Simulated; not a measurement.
# AsHF (quartet): PBE, r2SCAN, PBE0, B3LYP, wB97M-V, B2PLYP over vertical spin and charge gaps, cc-pVTZ, part 2 of 3

Gaussian basis; cc-pVTZ, all electrons in the functionals, frozen cores in the correlation of double hybrids and RPA. The steps go on from the part before.

**16. PBE0, charge 1, quintet**

in.yaml

```yaml
crystal:
  periodic: [false, false, false]
  atoms:
    - {symbol: F, position_ang: [0.000000, 0.000000, 1.758700]}
    - {symbol: As, position_ang: [0.000000, 0.000000, -0.041600]}
    - {symbol: H, position_ang: [0.000000, 0.000000, -1.717100]}
basis:
  gaussian: {orbitals: cc-pVTZ}
total_charge: 1
magnetization: {spin_polarized: true, initial_magnetization: 4}
hamiltonian: {xc: {name: PBE0}}
output: {forces: true, orbitals: {seedname: orbitals}}
```

Command:

```bash
$ dft run in.yaml --threads 1 --pin off --events-out ev --progress --plain --max-ram 4096MiB --backend cpu
```

Output (excerpt; [...] marks lines left out):

```text
Functional definition: PBE0
  name "PBE0"
  cite "Adamo & Barone, J. Chem. Phys. 110, 6158 (1999) doi:10.1063/1.478522"
  cite "Perdew, Burke & Ernzerhof, Phys. Rev. Lett. 77, 3865 (1996) doi:10.1103/PhysRevLett.77.3865"
  parent pbe
[...]
630 factors; their error is unknown
[...]
mean field -63549.34319284 eV, -2335.3952870451 hartree, gradient 8.5e-6 eV, S^2 6.007703; 4 other end points of the search recorded, 0 dependent functions left out
[...]
reference -63549.34321678 eV, -2335.3952879246 hartree; 23, 19 occupied and 64, 68 virtual orbitals, 630 factors
Total energy: -63549.34321678 eV, -2335.3952879246 hartree
Atom 0 at     0.000000     0.000000     1.758700 Å, force     0.000000    -0.000000     7.253132 eV/Å
Atom 1 at     0.000000     0.000000    -0.041600 Å, force    -0.000000     0.000000    -7.301083 eV/Å
Atom 2 at     0.000000     0.000000    -1.717100 Å, force     0.000000    -0.000000     0.047952 eV/Å
Dipole moment:     0.000000     0.000000     0.006902 e Å
```

Run time: 7.5 s. Hardware: 1 thread of AMD EPYC 7R13, shared host; peak memory 0.27 GiB.

From the report: ⟨S²⟩ of the determinant 6.008 (pure quintet: 6.00).

From charge 0, quartet: +326.0 kcal/mol.

**17. B3LYP, charge 0, quartet**

in.yaml

```yaml
crystal:
  periodic: [false, false, false]
  atoms:
    - {symbol: F, position_ang: [0.000000, 0.000000, 1.758700]}
    - {symbol: As, position_ang: [0.000000, 0.000000, -0.041600]}
    - {symbol: H, position_ang: [0.000000, 0.000000, -1.717100]}
basis:
  gaussian: {orbitals: cc-pVTZ}
magnetization: {spin_polarized: true, initial_magnetization: 3}
hamiltonian: {xc: {name: B3LYP}}
```

The command is unchanged.

Output (excerpt; [...] marks lines left out):

```text
Functional definition: B3LYP
  name "B3LYP"
  cite "Stephens, Devlin, Chabalowski & Frisch, J. Phys. Chem. 98, 11623 (1994) doi:10.1021/j100096a001"
  cite "Becke, Phys. Rev. A 38, 3098 (1988) doi:10.1103/PhysRevA.38.3098"
  cite "Lee, Yang & Parr, Phys. Rev. B 37, 785 (1988) doi:10.1103/PhysRevB.37.785"
  cite "Vosko, Wilk & Nusair, Can. J. Phys. 58, 1200 (1980) doi:10.1139/p80-159"
[...]
614 factors; their error is unknown
[...]
mean field -63574.59131607 eV, -2336.3231384598 hartree, gradient 2.1e-5 eV, S^2 3.756443; 0 other end points of the search recorded, 0 dependent functions left out
reference -63574.59149941 eV, -2336.3231451973 hartree; 23, 20 occupied and 64, 67 virtual orbitals, 614 factors
Total energy: -63574.59149941 eV, -2336.3231451973 hartree
```

Wall time 1.6 s (1 thread of AMD EPYC 7R13, shared host).

From the report: ⟨S²⟩ of the determinant 3.756 (pure quartet: 3.75).

**18. B3LYP, charge 0, doublet**

in.yaml, as its differences from that of step 17:

```diff
@@ -8,3 +8,3 @@
   gaussian: {orbitals: cc-pVTZ}
-magnetization: {spin_polarized: true, initial_magnetization: 3}
+magnetization: {spin_polarized: true, initial_magnetization: 1}
 hamiltonian: {xc: {name: B3LYP}}
```

Launched as before.

Output (excerpt; [...] marks lines left out):

```text
Functional definition: B3LYP
  name "B3LYP"
  cite "Stephens, Devlin, Chabalowski & Frisch, J. Phys. Chem. 98, 11623 (1994) doi:10.1021/j100096a001"
  cite "Becke, Phys. Rev. A 38, 3098 (1988) doi:10.1103/PhysRevA.38.3098"
  cite "Lee, Yang & Parr, Phys. Rev. B 37, 785 (1988) doi:10.1103/PhysRevB.37.785"
  cite "Vosko, Wilk & Nusair, Can. J. Phys. 58, 1200 (1980) doi:10.1139/p80-159"
[...]
614 factors; their error is unknown
[...]
mean field -63574.11082325 eV, -2336.3054806744 hartree, gradient 6.3e-6 eV, S^2 1.494139; 13 other end points of the search recorded, 0 dependent functions left out
reference -63574.11100347 eV, -2336.3054872973 hartree; 22, 21 occupied and 65, 66 virtual orbitals, 614 factors
Total energy: -63574.11100347 eV, -2336.3054872973 hartree
```

Wall time 18 s (1 thread of AMD EPYC 7R13, shared host); peak memory 0.26 GiB.

From the report: ⟨S²⟩ of the determinant 1.494 (pure doublet: 0.75). The determinant of B3LYP (⟨S²⟩ 1.49) is far from a pure spin state, so its energy mixes those of several spin states; that is harmless only where they are near-degenerate.

From charge 0, quartet: +11.1 kcal/mol.

**19. B3LYP, charge 0, sextet**

in.yaml, as its differences from that of step 18:

```diff
@@ -8,3 +8,3 @@
   gaussian: {orbitals: cc-pVTZ}
-magnetization: {spin_polarized: true, initial_magnetization: 1}
+magnetization: {spin_polarized: true, initial_magnetization: 5}
 hamiltonian: {xc: {name: B3LYP}}
```

Launched as before.

Output (excerpt; [...] marks lines left out):

```text
Functional definition: B3LYP
  name "B3LYP"
  cite "Stephens, Devlin, Chabalowski & Frisch, J. Phys. Chem. 98, 11623 (1994) doi:10.1021/j100096a001"
  cite "Becke, Phys. Rev. A 38, 3098 (1988) doi:10.1103/PhysRevA.38.3098"
  cite "Lee, Yang & Parr, Phys. Rev. B 37, 785 (1988) doi:10.1103/PhysRevB.37.785"
  cite "Vosko, Wilk & Nusair, Can. J. Phys. 58, 1200 (1980) doi:10.1139/p80-159"
[...]
614 factors; their error is unknown
[...]
mean field -63563.43870423 eV, -2335.9132875343 hartree, gradient 7.1e-6 eV, S^2 8.753588; 4 other end points of the search recorded, 0 dependent functions left out
reference -63563.43890656 eV, -2335.9132949699 hartree; 24, 19 occupied and 63, 68 virtual orbitals, 614 factors
Total energy: -63563.43890656 eV, -2335.9132949699 hartree
```

Wall time 7 s (1 thread of AMD EPYC 7R13, shared host); peak memory 0.27 GiB.

From the report: ⟨S²⟩ of the determinant 8.754 (pure sextet: 8.75).

From charge 0, quartet: +257.2 kcal/mol.

**20. B3LYP, charge 1, triplet**

in.yaml, as its differences from that of step 19:

```diff
@@ -8,3 +8,4 @@
   gaussian: {orbitals: cc-pVTZ}
-magnetization: {spin_polarized: true, initial_magnetization: 5}
+total_charge: 1
+magnetization: {spin_polarized: true, initial_magnetization: 2}
 hamiltonian: {xc: {name: B3LYP}}
```

The command is unchanged.

Output (excerpt; [...] marks lines left out):

```text
Functional definition: B3LYP
  name "B3LYP"
  cite "Stephens, Devlin, Chabalowski & Frisch, J. Phys. Chem. 98, 11623 (1994) doi:10.1021/j100096a001"
  cite "Becke, Phys. Rev. A 38, 3098 (1988) doi:10.1103/PhysRevA.38.3098"
  cite "Lee, Yang & Parr, Phys. Rev. B 37, 785 (1988) doi:10.1103/PhysRevB.37.785"
  cite "Vosko, Wilk & Nusair, Can. J. Phys. 58, 1200 (1980) doi:10.1139/p80-159"
[...]
614 factors; their error is unknown
[...]
mean field -63564.82718958 eV, -2335.9643134298 hartree, gradient 2.1e-5 eV, S^2 2.009079; 2 other end points of the search recorded, 0 dependent functions left out
reference -63564.82736894 eV, -2335.9643200212 hartree; 22, 20 occupied and 65, 67 virtual orbitals, 614 factors
Total energy: -63564.82736894 eV, -2335.9643200212 hartree
```

Run time: 2.4 s. Hardware: 1 thread of AMD EPYC 7R13, shared host.

From the report: ⟨S²⟩ of the determinant 2.009 (pure triplet: 2.00).

From charge 0, quartet: +225.2 kcal/mol.

**21. B3LYP, charge 1, quintet**

in.yaml, as its differences from that of step 20:

```diff
@@ -9,3 +9,3 @@
 total_charge: 1
-magnetization: {spin_polarized: true, initial_magnetization: 2}
+magnetization: {spin_polarized: true, initial_magnetization: 4}
 hamiltonian: {xc: {name: B3LYP}}
```

Launched as before.

Output (excerpt; [...] marks lines left out):

```text
Functional definition: B3LYP
  name "B3LYP"
  cite "Stephens, Devlin, Chabalowski & Frisch, J. Phys. Chem. 98, 11623 (1994) doi:10.1021/j100096a001"
  cite "Becke, Phys. Rev. A 38, 3098 (1988) doi:10.1103/PhysRevA.38.3098"
  cite "Lee, Yang & Parr, Phys. Rev. B 37, 785 (1988) doi:10.1103/PhysRevB.37.785"
  cite "Vosko, Wilk & Nusair, Can. J. Phys. 58, 1200 (1980) doi:10.1139/p80-159"
[...]
614 factors; their error is unknown
[...]
mean field -63560.24498849 eV, -2335.7959206454 hartree, gradient 8.7e-6 eV, S^2 6.006413; 4 other end points of the search recorded, 0 dependent functions left out
reference -63560.24516268 eV, -2335.7959270471 hartree; 23, 19 occupied and 64, 68 virtual orbitals, 614 factors
Total energy: -63560.24516268 eV, -2335.7959270471 hartree
```

Run time: 8.5 s. Hardware: 1 thread of AMD EPYC 7R13, shared host; peak memory 0.27 GiB.

From the report: ⟨S²⟩ of the determinant 6.006 (pure quintet: 6.00).

From charge 0, quartet: +330.8 kcal/mol.

**22. wB97M-V, charge 0, quartet**

in.yaml, as its differences from that of step 21:

```diff
@@ -8,4 +8,4 @@
   gaussian: {orbitals: cc-pVTZ}
-total_charge: 1
-magnetization: {spin_polarized: true, initial_magnetization: 4}
-hamiltonian: {xc: {name: B3LYP}}
+magnetization: {spin_polarized: true, initial_magnetization: 3}
+hamiltonian: {xc: {name: wB97M-V}}
+output: {forces: true, orbitals: {seedname: orbitals}}
```

Same command.

Output:

```text
Functional definition: wB97M-V
  name "wB97M-V"
  cite "Mardirossian & Head-Gordon, J. Chem. Phys. 144, 214110 (2016) doi:10.1063/1.4952647"
  cite "Becke, J. Chem. Phys. 107, 8554 (1997) doi:10.1063/1.475007"
  cite "Vydrov & Van Voorhis, J. Chem. Phys. 133, 244103 (2010) doi:10.1063/1.3521275"
  # Of w^i u^j: cxij and so on, Table III.
  parameter omega = 0.3/bohr
  parameter cx = 0.15
  parameter cx01 = 1.007
  parameter cx10 = 0.259
  parameter css00 = 0.443
  parameter css04 = -1.437
  parameter css10 = -4.535
  parameter css20 = -3.390
  parameter css43 = 4.278
  parameter cos00 = 1.000
  parameter cos10 = 1.358
  parameter cos20 = 2.924
  parameter cos21 = -8.812
  parameter cos60 = -1.390
  parameter cos61 = 9.142
  parameter b = 6.0
  parameter c = 0.01
  gx(w, u) = 1 - cx + cx01*u + cx10*w
  gss(w, u) = css00 + css04*u^4 + css10*w + css20*w^2 + css43*w^4*u^3
  gos(w, u) = cos00 + cos10*w + (cos20 + cos21*u)*w^2 + (cos60 + cos61*u)*w^6
  exchange = spin_sum(e_x_unif_sr(omega)*gx(b97_w, b97_u_x)) + cx*exact_x_sr(omega) + exact_x_lr(omega)
  correlation = spin_sum(e_c_pw_mod_same_spin*gss(b97_w, b97_u_same))
      + integral(e_c_pw_mod_opposite_spin*gos(b97_w_opposite, b97_u_opposite)) + vv10(b, c)
598 factors; their error is unknown
109 factors; integrals over basis functions are off by at most 9.2e-5 eV
mean field evaluation 1: about -63567.6038 eV, gradient 1.9e1 eV
mean field evaluation 2: about -63566.7408 eV, gradient 2.8e1 eV
mean field evaluation 4: about -63568.9104 eV, gradient 8.3e-1 eV
mean field evaluation 8: about -63568.9186 eV, gradient 3.3e-2 eV
mean field evaluation 16: about -63569.1662 eV, gradient 6.7e-5 eV
mean field -63569.16619983 eV, -2336.1237691154 hartree, gradient 4.7e-6 eV, S^2 3.757756; 0 other end points of the search recorded, 0 dependent functions left out
the calculation of the forces begins
reference -63569.16622980 eV, -2336.1237702166 hartree; 23, 20 occupied and 64, 67 virtual orbitals, 598 factors
Total energy: -63569.16622980 eV, -2336.1237702166 hartree
Atom 0 at     0.000000     0.000000     1.758700 Å, force    -0.000000     0.000000    -0.008408 eV/Å
Atom 1 at     0.000000     0.000000    -0.041600 Å, force     0.000000     0.000000    -0.022164 eV/Å
Atom 2 at     0.000000     0.000000    -1.717100 Å, force    -0.000000    -0.000000     0.030572 eV/Å
Dipole moment:    -0.000000     0.000000    -0.423454 e Å
```

Wall time 6.5 s (1 thread of AMD EPYC 7R13, shared host); peak memory 0.28 GiB.

From the report: ⟨S²⟩ of the determinant 3.758 (pure quartet: 3.75).

**23. wB97M-V, charge 0, doublet**

in.yaml, as its differences from that of step 22:

```diff
@@ -8,4 +8,4 @@
   gaussian: {orbitals: cc-pVTZ}
-magnetization: {spin_polarized: true, initial_magnetization: 3}
+magnetization: {spin_polarized: true, initial_magnetization: 1}
 hamiltonian: {xc: {name: wB97M-V}}
-output: {forces: true, orbitals: {seedname: orbitals}}
+output: {orbitals: {seedname: orbitals}}
```

Launched as before.

Output (excerpt; [...] marks lines left out):

```text
Functional definition: wB97M-V
  name "wB97M-V"
  cite "Mardirossian & Head-Gordon, J. Chem. Phys. 144, 214110 (2016) doi:10.1063/1.4952647"
  cite "Becke, J. Chem. Phys. 107, 8554 (1997) doi:10.1063/1.475007"
  cite "Vydrov & Van Voorhis, J. Chem. Phys. 133, 244103 (2010) doi:10.1063/1.3521275"
  # Of w^i u^j: cxij and so on, Table III.
[...]
  gx(w, u) = 1 - cx + cx01*u + cx10*w
[...]
      + integral(e_c_pw_mod_opposite_spin*gos(b97_w_opposite, b97_u_opposite)) + vv10(b, c)
598 factors; their error is unknown
109 factors; integrals over basis functions are off by at most 9.2e-5 eV
[...]
mean field -63568.61510148 eV, -2336.1035166247 hartree, gradient 5.8e-6 eV, S^2 1.505532; 5 other end points of the search recorded, 0 dependent functions left out
reference -63568.61513271 eV, -2336.1035177722 hartree; 22, 21 occupied and 65, 66 virtual orbitals, 598 factors
Total energy: -63568.61513271 eV, -2336.1035177722 hartree
```

It took 25 s on 1 thread of AMD EPYC 7R13, shared host; peak memory 0.36 GiB.

From the report: ⟨S²⟩ of the determinant 1.506 (pure doublet: 0.75). The determinant of wB97M-V (⟨S²⟩ 1.51) is far from a pure spin state, so its energy mixes those of several spin states; that is harmless only where they are near-degenerate.

From charge 0, quartet: +12.7 kcal/mol.

**24. wB97M-V, charge 0, sextet**

in.yaml, as its differences from that of step 23:

```diff
@@ -8,3 +8,3 @@
   gaussian: {orbitals: cc-pVTZ}
-magnetization: {spin_polarized: true, initial_magnetization: 1}
+magnetization: {spin_polarized: true, initial_magnetization: 5}
 hamiltonian: {xc: {name: wB97M-V}}
```

The command is unchanged.

Output (excerpt; [...] marks lines left out):

```text
Functional definition: wB97M-V
  name "wB97M-V"
  cite "Mardirossian & Head-Gordon, J. Chem. Phys. 144, 214110 (2016) doi:10.1063/1.4952647"
  cite "Becke, J. Chem. Phys. 107, 8554 (1997) doi:10.1063/1.475007"
  cite "Vydrov & Van Voorhis, J. Chem. Phys. 133, 244103 (2010) doi:10.1063/1.3521275"
  # Of w^i u^j: cxij and so on, Table III.
[...]
  gx(w, u) = 1 - cx + cx01*u + cx10*w
[...]
      + integral(e_c_pw_mod_opposite_spin*gos(b97_w_opposite, b97_u_opposite)) + vv10(b, c)
598 factors; their error is unknown
109 factors; integrals over basis functions are off by at most 9.2e-5 eV
[...]
mean field -63557.98963442 eV, -2335.7130379124 hartree, gradient 6.5e-6 eV, S^2 8.753266; 1 other end points of the search recorded, 0 dependent functions left out
reference -63557.98966480 eV, -2335.7130390288 hartree; 24, 19 occupied and 63, 68 virtual orbitals, 598 factors
Total energy: -63557.98966480 eV, -2335.7130390288 hartree
```

Run time: 15 s. Hardware: 1 thread of AMD EPYC 7R13, shared host; peak memory 0.35 GiB.

From the report: ⟨S²⟩ of the determinant 8.753 (pure sextet: 8.75).

From charge 0, quartet: +257.7 kcal/mol.

**25. wB97M-V, charge 1, triplet**

in.yaml, as its differences from that of step 24:

```diff
@@ -8,3 +8,4 @@
   gaussian: {orbitals: cc-pVTZ}
-magnetization: {spin_polarized: true, initial_magnetization: 5}
+total_charge: 1
+magnetization: {spin_polarized: true, initial_magnetization: 2}
 hamiltonian: {xc: {name: wB97M-V}}
```

Same command.

Output (excerpt; [...] marks lines left out):

```text
Functional definition: wB97M-V
  name "wB97M-V"
  cite "Mardirossian & Head-Gordon, J. Chem. Phys. 144, 214110 (2016) doi:10.1063/1.4952647"
  cite "Becke, J. Chem. Phys. 107, 8554 (1997) doi:10.1063/1.475007"
  cite "Vydrov & Van Voorhis, J. Chem. Phys. 133, 244103 (2010) doi:10.1063/1.3521275"
  # Of w^i u^j: cxij and so on, Table III.
[...]
  gx(w, u) = 1 - cx + cx01*u + cx10*w
[...]
      + integral(e_c_pw_mod_opposite_spin*gos(b97_w_opposite, b97_u_opposite)) + vv10(b, c)
598 factors; their error is unknown
109 factors; integrals over basis functions are off by at most 9.2e-5 eV
[...]
mean field -63559.42387048 eV, -2335.7657451152 hartree, gradient 8.5e-6 eV, S^2 2.010749; 1 other end points of the search recorded, 0 dependent functions left out
reference -63559.42390207 eV, -2335.7657462763 hartree; 22, 20 occupied and 65, 67 virtual orbitals, 598 factors
Total energy: -63559.42390207 eV, -2335.7657462763 hartree
```

Run time: 6.5 s. Hardware: 1 thread of AMD EPYC 7R13, shared host; peak memory 0.27 GiB.

From the report: ⟨S²⟩ of the determinant 2.011 (pure triplet: 2.00).

From charge 0, quartet: +224.7 kcal/mol.

**26. wB97M-V, charge 1, quintet**

in.yaml, as its differences from that of step 25:

```diff
@@ -9,4 +9,4 @@
 total_charge: 1
-magnetization: {spin_polarized: true, initial_magnetization: 2}
+magnetization: {spin_polarized: true, initial_magnetization: 4}
 hamiltonian: {xc: {name: wB97M-V}}
-output: {orbitals: {seedname: orbitals}}
+output: {forces: true, orbitals: {seedname: orbitals}}
```

Launched as before.

Output:

```text
Functional definition: wB97M-V
  name "wB97M-V"
  cite "Mardirossian & Head-Gordon, J. Chem. Phys. 144, 214110 (2016) doi:10.1063/1.4952647"
  cite "Becke, J. Chem. Phys. 107, 8554 (1997) doi:10.1063/1.475007"
  cite "Vydrov & Van Voorhis, J. Chem. Phys. 133, 244103 (2010) doi:10.1063/1.3521275"
  # Of w^i u^j: cxij and so on, Table III.
  parameter omega = 0.3/bohr
  parameter cx = 0.15
  parameter cx01 = 1.007
  parameter cx10 = 0.259
  parameter css00 = 0.443
  parameter css04 = -1.437
  parameter css10 = -4.535
  parameter css20 = -3.390
  parameter css43 = 4.278
  parameter cos00 = 1.000
  parameter cos10 = 1.358
  parameter cos20 = 2.924
  parameter cos21 = -8.812
  parameter cos60 = -1.390
  parameter cos61 = 9.142
  parameter b = 6.0
  parameter c = 0.01
  gx(w, u) = 1 - cx + cx01*u + cx10*w
  gss(w, u) = css00 + css04*u^4 + css10*w + css20*w^2 + css43*w^4*u^3
  gos(w, u) = cos00 + cos10*w + (cos20 + cos21*u)*w^2 + (cos60 + cos61*u)*w^6
  exchange = spin_sum(e_x_unif_sr(omega)*gx(b97_w, b97_u_x)) + cx*exact_x_sr(omega) + exact_x_lr(omega)
  correlation = spin_sum(e_c_pw_mod_same_spin*gss(b97_w, b97_u_same))
      + integral(e_c_pw_mod_opposite_spin*gos(b97_w_opposite, b97_u_opposite)) + vv10(b, c)
598 factors; their error is unknown
109 factors; integrals over basis functions are off by at most 9.2e-5 eV
mean field evaluation 1: about -63542.9810 eV, gradient 5.6e1 eV
mean field evaluation 2: about -63491.3769 eV, gradient 1.3e2 eV
mean field evaluation 4: about -63554.0113 eV, gradient 4.3e0 eV
mean field evaluation 8: about -63554.1937 eV, gradient 1.9e-1 eV
mean field evaluation 16: about -63554.4434 eV, gradient 1.3e-4 eV
mean field evaluation 32: about -63555.0435 eV, gradient 2.0e-5 eV
mean field -63555.04348975 eV, -2335.6047690924 hartree, gradient 1.3e-5 eV, S^2 6.007159; 3 other end points of the search recorded, 0 dependent functions left out
the calculation of the forces begins
reference -63555.04352034 eV, -2335.6047702166 hartree; 23, 19 occupied and 64, 68 virtual orbitals, 598 factors
Total energy: -63555.04352034 eV, -2335.6047702166 hartree
Atom 0 at     0.000000     0.000000     1.758700 Å, force    -0.000000     0.000000     7.417512 eV/Å
Atom 1 at     0.000000     0.000000    -0.041600 Å, force     0.000000     0.000000    -7.522006 eV/Å
Atom 2 at     0.000000     0.000000    -1.717100 Å, force    -0.000000    -0.000000     0.104494 eV/Å
Dipole moment:     0.000000     0.000000     0.017883 e Å
```

Run time: 23 s. Hardware: 1 thread of AMD EPYC 7R13, shared host; peak memory 0.33 GiB.

From the report: ⟨S²⟩ of the determinant 6.007 (pure quintet: 6.00).

From charge 0, quartet: +325.7 kcal/mol.

**27. B2PLYP, charge 0, quartet**

in.yaml

```yaml
crystal:
  periodic: [false, false, false]
  atoms:
    - {symbol: F, position_ang: [0.000000, 0.000000, 1.758700]}
    - {symbol: As, position_ang: [0.000000, 0.000000, -0.041600]}
    - {symbol: H, position_ang: [0.000000, 0.000000, -1.717100]}
basis:
  gaussian: {orbitals: cc-pVTZ}
magnetization: {spin_polarized: true, initial_magnetization: 3}
hamiltonian: {xc: {name: B2PLYP}}
correlation: {electrons: outside_noble_gas}
```

Launched as before.

Output (excerpt; [...] marks lines left out):

```text
Functional definition: B2PLYP
  name "B2PLYP"
  cite "Grimme, J. Chem. Phys. 124, 034108 (2006) doi:10.1063/1.2148954"
  cite "Becke, Phys. Rev. A 38, 3098 (1988) doi:10.1103/PhysRevA.38.3098"
  cite "Lee, Yang & Parr, Phys. Rev. B 37, 785 (1988) doi:10.1103/PhysRevB.37.785"
[...]
550 factors; integrals over basis functions are off by at most 1.4e-3 eV
[...]
mean field -63557.62173401 eV, -2335.6995178217 hartree, gradient 6.0e-6 eV, S^2 3.765573; 0 other end points of the search recorded, 0 dependent functions left out
15 core orbitals not correlated: weight in the atoms' cores, before any rotation towards them, 0.998 or more for the frozen orbitals, at most 0.001 for the correlated occupied ones
reference -63557.62184892 eV, -2335.6995220446 hartree; 8, 5 occupied and 64, 67 virtual orbitals, 550 factors
second order -11.68671688 eV of doubles, -0.00000000 eV of singles
Total energy: -63560.77726248 eV, -2335.8154813540 hartree
```

It took 2.2 s on 1 thread of AMD EPYC 7R13, shared host.

From the report: ⟨S²⟩ of the determinant 3.766 (pure quartet: 3.75).

**28. B2PLYP, charge 0, doublet**

in.yaml, as its differences from that of step 27:

```diff
@@ -8,3 +8,3 @@
   gaussian: {orbitals: cc-pVTZ}
-magnetization: {spin_polarized: true, initial_magnetization: 3}
+magnetization: {spin_polarized: true, initial_magnetization: 1}
 hamiltonian: {xc: {name: B2PLYP}}
```

Launched as before.

Output (excerpt; [...] marks lines left out):

```text
Functional definition: B2PLYP
  name "B2PLYP"
  cite "Grimme, J. Chem. Phys. 124, 034108 (2006) doi:10.1063/1.2148954"
  cite "Becke, Phys. Rev. A 38, 3098 (1988) doi:10.1103/PhysRevA.38.3098"
  cite "Lee, Yang & Parr, Phys. Rev. B 37, 785 (1988) doi:10.1103/PhysRevB.37.785"
[...]
550 factors; integrals over basis functions are off by at most 1.4e-3 eV
[...]
mean field -63556.89846692 eV, -2335.6729382463 hartree, gradient 2.8e-8 eV, S^2 1.778145; 8 other end points of the search recorded, 0 dependent functions left out
15 core orbitals not correlated: weight in the atoms' cores, before any rotation towards them, 0.999 or more for the frozen orbitals, at most 0.001 for the correlated occupied ones
reference -63556.89858256 eV, -2335.6729424958 hartree; 7, 6 occupied and 65, 66 virtual orbitals, 550 factors
second order -11.90677791 eV of doubles, -0.00000000 eV of singles
Total energy: -63560.11341259 eV, -2335.7910853205 hartree
```

It took 17 s on 1 thread of AMD EPYC 7R13, shared host.

From the report: ⟨S²⟩ of the determinant 1.778 (pure doublet: 0.75). The determinant of B2PLYP (⟨S²⟩ 1.78) is far from a pure spin state, so its energy mixes those of several spin states; that is harmless only where they are near-degenerate.

From charge 0, quartet: +15.3 kcal/mol.

[end of part 2 of 3]
